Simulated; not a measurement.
# ZnIr2O4: further runs on the relaxed cell

The task, for ZnIr2O4: compute the optical spectrum and see how the gap depends on the functional.

Program: an electronic-structure code. Level of theory: DFT PBE, scalar-relativistic, plane waves, PAW. These are calculated values, not measurements.

## Step 1: The system as given

Symmetry: Fd-3m, No. 227, cubic system. The conventional cell has a = 8.730 Å, b = 8.730 Å, c = 8.730 Å, α = 90.00°, β = 90.00°, γ = 90.00°. Around Zn (site symmetry -43m) lie 4 O at 2.07 Å. Around Ir (site symmetry -3m) lie 6 O at 2.09 Å. O (site symmetry 3m) has 1 Zn at 2.07 Å and 3 Ir at 2.09 Å as nearest neighbours.

As a file:

```
CELL_PARAMETERS angstrom
0.00000 4.36482 4.36482
4.36482 0.00000 4.36482
4.36482 4.36482 0.00000
ATOMIC_POSITIONS crystal
Zn 0.75000 0.75000 0.75000
Zn 0.50000 0.50000 0.50000
Ir 0.12500 0.12500 0.62500
Ir 0.12500 0.62500 0.12500
Ir 0.62500 0.12500 0.12500
Ir 0.12500 0.12500 0.12500
O 0.36335 0.36335 0.90996
O 0.36335 0.90996 0.36335
O 0.90996 0.36335 0.36335
O 0.36335 0.36335 0.36335
O 0.88665 0.88665 0.34004
O 0.88665 0.34004 0.88665
O 0.34004 0.88665 0.88665
O 0.88665 0.88665 0.88665
```

It goes back to an entry of the Materials Project, which need not be the stable form.

It is the result of an earlier relaxation at this level (volume 11.88 Å³/atom; gap on the mesh: 0.46 eV).

## Step 2: Dielectric function, independent particles

File input.yaml:

```yaml
crystal:
  lattice:
    - [0.0, 4.3648232348, 4.3648232348]
    - [4.3648232348, 0.0, 4.3648232348]
    - [4.3648232348, 4.3648232348, 0.0]
  atoms:
    - { symbol: Zn, position: [0.75, 0.75, 0.75] }
    - { symbol: Zn, position: [0.5, 0.5, 0.5] }
    - { symbol: Ir, position: [0.125, 0.125, 0.625] }
    - { symbol: Ir, position: [0.125, 0.625, 0.125] }
    - { symbol: Ir, position: [0.625, 0.125, 0.125] }
    - { symbol: Ir, position: [0.125, 0.125, 0.125] }
    - { symbol: O, position: [0.3633454449, 0.3633454449, 0.9099636654] }
    - { symbol: O, position: [0.3633454449, 0.9099636654, 0.3633454449] }
    - { symbol: O, position: [0.9099636654, 0.3633454449, 0.3633454449] }
    - { symbol: O, position: [0.3633454449, 0.3633454449, 0.3633454449] }
    - { symbol: O, position: [0.8866545551, 0.8866545551, 0.3400363346] }
    - { symbol: O, position: [0.8866545551, 0.3400363346, 0.8866545551] }
    - { symbol: O, position: [0.3400363346, 0.8866545551, 0.8866545551] }
    - { symbol: O, position: [0.8866545551, 0.8866545551, 0.8866545551] }
basis:
  ecutwfc: 420
kpoints:
  mp_grid: { grid: [8, 8, 8] }
hamiltonian:
  xc: pbe
scf:
  occupations: { method: gaussian, width: 0.02 }
  n_extra_bands: 56
output:
  forces: false
  stress: false
  eigenvalues: true
  optics: { e_range: [0, 14], sigma: 0.1, nscf_kmesh: { grid: [12, 12, 12] } }
checkpoint:
  read: start.run
  write: ck
  compress: false
  write_wavefunctions: false
  write_every: 100000
```

Command:

```bash
$ dft run input.yaml --threads 4 --pin off --max-ram 10240MiB --backend cpu --events-out ev --progress --plain --runs-dir out
```

The program printed:

```text
Warning: checkpoint.read: basis.xc_grid differs: saved 2, current 1 (points along each axis for each point of the dense box; where the key is left out runs that use forces, runs that use the stress, dielectric runs by a finite field, finite-displacement phonons, runs of phonons.displacement_patterns under a GGA or a meta-GGA, phonons by method: dfpt, dielectric runs by the response, runs on support functions, runs on PAW files under a meta-GGA or a hybrid on one, runs at kind: all_electron or under a hybrid on a GGA, runs under a text's formulas of a gradient, and runs on PAW files that evaluate rPW86 or Becke's exchange or LYP's correlation can take a finer level, which can go by the root key accuracy; a number is taken as typed: the saved number, typed, holds this deck to the state's level, where the deck is accepted there); the SCF iterates at this deck's level from the saved density; a trajectory continued from that state goes on on another energy surface; basis.xc_grid: 2, typed and accepted, keeps it on the saved one
Warning: RAYON_NUM_THREADS=4 ignored (pool sized by the plan → 4); use --threads N
scf.n_extra_bands = 56 over 70 filled bands (N_el = 140.0): the run solves 126 bands
Engine: dft, aarch64-unknown-linux-gnu
Pseudopotentials: kind: paw
Pseudopotential: Zn, paw, valence charge 12, recommended cutoff 420 eV (normal), Zn.paw
Pseudopotential: Ir, paw, valence charge 17, recommended cutoff 420 eV (normal), Ir.paw
Pseudopotential: O, paw, valence charge 6, recommended cutoff 420 eV (normal), O.paw
Functional definition: PBE
  parameter kappa = 0.804
  parameter beta = 0.06672455060314922
  exchange = pbe_x(kappa = kappa, mu = beta*pi^2/3)
  correlation = pbe_c(beta = beta)
Crystal: 14 atoms, lattice volume = 166.314 Å³
Basis set: ecut = 420 eV, 3287 PW (Γ)
Bands: 126, of which v1, the nominal top of the filled ones, is band 70 counted from 1 (69 counted from 0)
Symmetry: 48 space group operations
Space group: Fd-3m (ITA 227), of the structure as read, at distance tolerance 5.5e-5 Å
k-points: 29 of 512
Non-local potential: Zn, projectors of the file, l = 0: 2, l = 1: 2, l = 2: 3, l = 3: 1
Non-local potential: Ir, projectors of the file, l = 0: 3, l = 1: 2, l = 2: 2, l = 3: 1
Non-local potential: O, projectors of the file, l = 0: 2, l = 1: 2, l = 2: 1
PAW form: soft (Blöchl's): semilocal exchange-correlation on the pseudo side does not see the compensation charge
PAW one-centre angular grid: Zn, 590 points (default); XC on 64 Gauss nodes
PAW one-centre angular grid: Ir, 590 points (default); XC on 64 Gauss nodes
PAW one-centre angular grid: O, 110 points (default); XC on 64 Gauss nodes
Initial density: read from a saved state, or passed on in memory by an earlier SCF of this step, an earlier step, the calling program or the single point that the run made first
Initial wavefunctions: pseudopotential atomic-orbital guess
Functional: x = pbe(κ = 0.804, μ = 0.2195149727645171), c = pbe(β = 0.06672455060314922)
iter 1 solved again at ethr=4.83e-8 eV; its pass at ethr=3.10e-3 eV (dr2=6.76e-5 eV) is discarded
SCF iter   1: F=—  HF=-58907.943020 eV  |F-HF|=—  |Δ(HF+E_count)|=         —  Δρ=3.87e-6  dr2=2.36e-8  ethr=4.83e-8  ⟨swp⟩=8.0  Hψ=27787  notcnv=0  defer=7
preconditioner: auto → Resta (q_TF=auto, 2.651 Å⁻¹)  ε∞=3.3  [insulator: Δε(μ)=0.465 eV  Ē_g=19.811 eV  σ=0.020 eV  W_gap=1.00  n_scr=58 (ndim 8)  ℏωp=29.9 eV  f_vac=0.067  D(μ)=0.00/eV (n_scr^D=0)  ε∞_Penn≈3.3]
SCF iter   2: F=—  HF=-58907.943253 eV  |F-HF|=—  |Δ(HF+E_count)|=   2.33e-4  Δρ=2.71e-6  dr2=1.07e-8  ethr=1.68e-11  ⟨swp⟩=2.8  Hψ=6675  notcnv=0  defer=4
SCF iter   3: F=—  HF=-58907.943253 eV  |F-HF|=—  |Δ(HF+E_count)|=   1.91e-8  Δρ=1.42e-6  dr2=3.57e-9  ethr=7.66e-12  ⟨swp⟩=2.0  Hψ=4320  notcnv=0  defer=4
SCF iter   4: F=—  HF=-58907.943253 eV  |F-HF|=—  |Δ(HF+E_count)|=   5.68e-9  Δρ=2.81e-7  dr2=1.03e-10  ethr=2.55e-12  ⟨swp⟩=2.0  Hψ=4513  notcnv=0  defer=4
SCF iter   5: F=—  HF=-58907.943253 eV  |F-HF|=—  |Δ(HF+E_count)|=  1.31e-10  Δρ=1.07e-7  dr2=1.66e-11  ethr=1.00e-12  ⟨swp⟩=1.0  Hψ=3128  notcnv=0  defer=4
SCF iter   6: F=-58907.943253 eV  HF=-58907.943253 eV  |F-HF|=0.00e0  |Δ(HF+E_count)|=  1.46e-11  Δρ=7.02e-8  dr2=7.47e-12  ethr=1.00e-12  ⟨swp⟩=5.7  Hψ=10046  notcnv=0
SCF 1 converged in 6 iterations: F = -58907.943253 eV  dr2 = 7.47e-12
NSCF: frozen V_eff on 72 k-points
Optics k sum: 0 of 72 k-points
[...]
NSCF: frozen V_eff on 1 k-points
SCF converged after 6 iterations
Free energy (F): -58907.943253 eV
Harris-Foulkes:  -58907.943253 eV  (|F-HF|=0.00e0)
Internal energy: -58907.943253 eV  (E = F + TS)
E sigma→0 (E₀):  -58907.943253 eV
Fermi energy:    13.216075 eV
--- Per-component energies (eV) ---
  E_band       = -841.146935
  E_kinetic    = 4152.892074
  E_local      = -13056.829735  (includes V_loc(G=0)·N_el)
  E_nonlocal   = 1920.872732
  E_hartree    = 5103.622557
  E_xc         = -1924.107607
  E_vxc        = -2041.142471  (∫ρ·V_xc dr)
  E_paw        = -41824.636572  (= ΣΔE_a)
  E_vpaw       = -2024.203094  (= ΣTr[D̂ρ^β])
  E_aug_tail   = 0.018386  (compensation charges beyond the density's cutoff)
  E_ewald      = -13279.775089
  E_smearing   = -0.000000  (= −TS)
  E_closure    = -0.000000  (closes the sum)
  Σ components = -58907.943253   (vs F -58907.943253, Δ=0.00e0)
--- Band table (eV; the first three rows and the last of 29) ---
  k-point 0: bands = ["-78.9545", "-78.9471", "-78.9471", "-78.9471", "-36.1116", "-35.9664", "-35.9664", "-35.9664", "-35.8701", "-35.8701", "-35.8429", "-35.8429", "-35.8429", "-35.8096", "-35.8096", "-35.8096", "-7.6586", "-6.7156", "-6.7156", "-6.7156", "-6.3646", "-6.2010", "-6.2010", "-6.2010", "3.7534", "4.8911", "4.8911", "4.8911", "5.5895", "5.5895", "5.5895", "5.7032", "5.7032", "5.8073", "5.8073", "5.8335", "5.9409", "5.9409", "5.9409", "6.5361", "6.5361", "6.6658", "6.6658", "6.6658", "7.5923", "7.5923", "8.0204", "8.0204", "8.0204", "8.4232", "8.4232", "8.4232", "8.7758", "8.7758", "8.7758", "9.6692", "9.6692", "9.6692", "10.4286", "10.4286", "11.0824", "11.8059", "11.8059", "11.8059", "12.8302", "12.8302", "12.8302", "12.8760", "12.8760", "12.8760", "13.4476", "15.5983", "15.5983", "15.5983", "15.9183", "15.9183", "16.0889", "16.0889", "16.0889", "16.2474", "18.6392", "18.6392", "18.6392", "19.2207", "19.2207", "19.2207", "20.0807", "22.2074", "22.2074", "22.2074", "23.0060", "23.0060", "23.2805", "25.1155", "25.1155", "25.1155", "27.3738", "27.3738", "27.7481", "28.2537", "28.2537", "28.5684", "28.5684", "28.5684", "28.7779", "29.6537", "29.6537", "29.6537", "29.9639", "29.9639", "29.9639", "30.2981", "30.2981", "30.2981", "33.6059", "33.6059", "33.6059", "34.2893", "35.5737", "35.5737", "35.5737", "36.6668", "36.6668", "36.6668", "37.0249", "37.0249"]
  k-point 1: bands = ["-78.9543", "-78.9473", "-78.9471", "-78.9471", "-36.1067", "-35.9674", "-35.9647", "-35.9647", "-35.8693", "-35.8693", "-35.8468", "-35.8431", "-35.8431", "-35.8118", "-35.8118", "-35.8096", "-7.6207", "-6.7195", "-6.7010", "-6.7010", "-6.3906", "-6.2200", "-6.2170", "-6.2170", "3.8356", "4.9398", "4.9398", "4.9590", "5.5516", "5.5735", "5.5735", "5.6734", "5.6734", "5.8356", "5.8356", "5.8690", "5.9751", "5.9864", "5.9864", "6.5286", "6.5286", "6.6454", "6.6709", "6.6709", "7.4621", "7.4621", "7.9409", "8.1220", "8.1220", "8.2836", "8.3626", "8.3626", "8.7088", "8.7088", "8.8122", "9.3374", "9.6099", "9.6099", "10.5838", "10.5838", "11.2224", "11.8482", "11.8482", "11.8829", "12.7968", "12.7968", "12.8300", "12.8444", "12.8642", "12.8642", "13.6909", "15.3855", "15.5648", "15.5648", "15.8599", "15.8599", "16.0286", "16.0286", "16.0587", "16.5369", "18.5687", "18.6508", "18.6508", "19.2430", "19.4796", "19.4796", "20.2670", "22.1309", "22.2085", "22.2085", "23.1014", "23.1014", "23.4464", "24.6282", "24.9666", "24.9666", "27.2519", "27.2519", "28.0471", "28.0471", "28.1018", "28.4339", "28.4339", "28.5745", "28.6506", "29.4479", "29.6844", "29.6844", "29.9621", "30.1752", "30.1752", "30.3728", "30.5211", "30.5211", "33.5235", "33.9315", "33.9315", "34.5081", "35.4042", "35.4042", "35.4390", "36.2397", "36.2397", "36.5136", "36.7426", "36.7426"]
  k-point 2: bands = ["-78.9537", "-78.9479", "-78.9471", "-78.9471", "-36.0937", "-35.9709", "-35.9605", "-35.9605", "-35.8668", "-35.8668", "-35.8568", "-35.8443", "-35.8443", "-35.8175", "-35.8175", "-35.8096", "-7.5154", "-6.7311", "-6.6609", "-6.6609", "-6.4863", "-6.2604", "-6.2604", "-6.2443", "4.0618", "5.0588", "5.0588", "5.1146", "5.4619", "5.5255", "5.5255", "5.6465", "5.6465", "5.9072", "5.9072", "5.9429", "6.0897", "6.0897", "6.1260", "6.4782", "6.4782", "6.5982", "6.7265", "6.7265", "7.2384", "7.2384", "7.5713", "7.9213", "7.9213", "8.1221", "8.4309", "8.4309", "8.6519", "8.6935", "8.6935", "8.8977", "9.5036", "9.5036", "10.8714", "10.8714", "11.4920", "11.9632", "11.9632", "11.9796", "12.6862", "12.6862", "12.7558", "12.8295", "12.8562", "12.8562", "14.3109", "15.1409", "15.4843", "15.4843", "15.6820", "15.6820", "15.9434", "15.9434", "15.9851", "16.7928", "18.5355", "18.7176", "18.7176", "19.4277", "20.0813", "20.0813", "20.6044", "22.0811", "22.2227", "22.2227", "23.3382", "23.3382", "23.3908", "24.0838", "24.5633", "24.5633", "26.8390", "26.8390", "27.5440", "27.5440", "28.0395", "28.3203", "28.5119", "28.5119", "28.8637", "29.3962", "29.7472", "29.7472", "29.9488", "30.5161", "30.5622", "30.5622", "31.0633", "31.0633", "33.2013", "34.4349", "34.4905", "34.4905", "34.7666", "34.7666", "35.4520", "35.4520", "35.7166", "36.6277", "36.6277", "36.7975"]
  k-point 28: bands = ["-78.9508", "-78.9508", "-78.9471", "-78.9471", "-36.0276", "-36.0276", "-35.9422", "-35.9422", "-35.8716", "-35.8716", "-35.8538", "-35.8538", "-35.8357", "-35.8357", "-35.8245", "-35.8245", "-7.0063", "-7.0063", "-6.6019", "-6.6019", "-6.4664", "-6.4664", "-6.3727", "-6.3727", "4.9149", "4.9149", "5.2469", "5.2469", "5.6058", "5.6058", "5.6373", "5.6373", "5.7778", "5.7778", "5.8689", "5.8689", "6.1347", "6.1347", "6.4731", "6.4731", "6.5831", "6.5831", "7.1538", "7.1538", "7.2098", "7.2098", "7.3430", "7.3430", "7.4091", "7.4091", "8.0551", "8.0551", "8.4132", "8.4132", "8.6840", "8.6840", "8.7532", "8.7532", "11.7286", "11.7286", "11.8347", "11.8347", "12.3801", "12.3801", "12.3983", "12.3983", "12.9100", "12.9100", "12.9646", "12.9646", "14.2328", "14.2328", "15.0195", "15.0195", "15.5760", "15.5760", "15.7574", "15.7574", "17.3000", "17.3000", "18.2967", "18.2967", "20.3353", "20.3353", "20.5605", "20.5605", "21.9934", "21.9934", "22.6187", "22.6187", "23.3174", "23.3174", "23.5800", "23.5800", "24.7522", "24.7522", "25.6392", "25.6392", "26.5473", "26.5473", "27.1034", "27.1034", "27.8747", "27.8747", "28.7644", "28.7644", "29.4134", "29.4134", "30.7563", "30.7563", "31.1356", "31.1356", "32.1658", "32.1658", "33.4068", "33.4068", "33.8715", "33.8715", "34.8152", "34.8152", "35.2090", "35.2090", "36.5973", "36.5973", "36.8686", "36.8686"]
```

Wall time 2.7 min (4 threads of Arm Neoverse V2, shared host); peak memory 4.6 GiB.

start.run is the saved state of the run that this one goes on from.

The spectrum is a sum over interband transitions of independent particles, without local fields or excitons. The solved bands cover transitions up to 12.0 eV in what follows. Bands above them add 0.27 to ε₁ at zero energy, put in as a constant. From optics.tsv, light polarised along x (all directions alike):

```csv
E (eV),n,κ,reflectivity,α (10⁵ cm⁻¹)
0.4,3.08,0.00,0.26,0.00
0.8,3.29,0.04,0.29,0.03
1.2,3.41,0.61,0.31,0.74
1.6,3.06,0.70,0.28,1.13
2.0,3.07,0.77,0.28,1.56
2.4,2.57,0.93,0.25,2.27
2.8,2.58,0.81,0.23,2.29
3.2,2.38,0.80,0.21,2.59
3.6,2.11,0.56,0.15,2.03
4.0,2.35,0.51,0.18,2.06
4.4,2.35,0.41,0.17,1.83
4.8,2.75,0.32,0.22,1.56
5.2,2.90,0.77,0.27,4.04
5.6,2.74,0.83,0.25,4.70
6.0,3.04,0.81,0.28,4.92
6.4,3.12,1.27,0.33,8.26
6.8,2.70,1.77,0.36,12.16
7.2,2.18,2.28,0.43,16.62
7.6,1.80,1.60,0.31,12.31
8.0,1.69,1.61,0.31,13.07
8.4,1.43,1.51,0.30,12.85
8.8,1.38,1.16,0.21,10.39
9.2,1.59,1.22,0.22,11.38
9.6,1.46,1.20,0.22,11.71
10.0,1.53,0.98,0.17,9.89
10.4,1.59,1.18,0.21,12.44
10.8,1.46,1.15,0.21,12.62
11.2,1.53,1.29,0.24,14.69
11.6,1.28,1.23,0.24,14.41
12.0,1.17,1.13,0.22,13.68
```

(Part 1 of 3 ends here.)
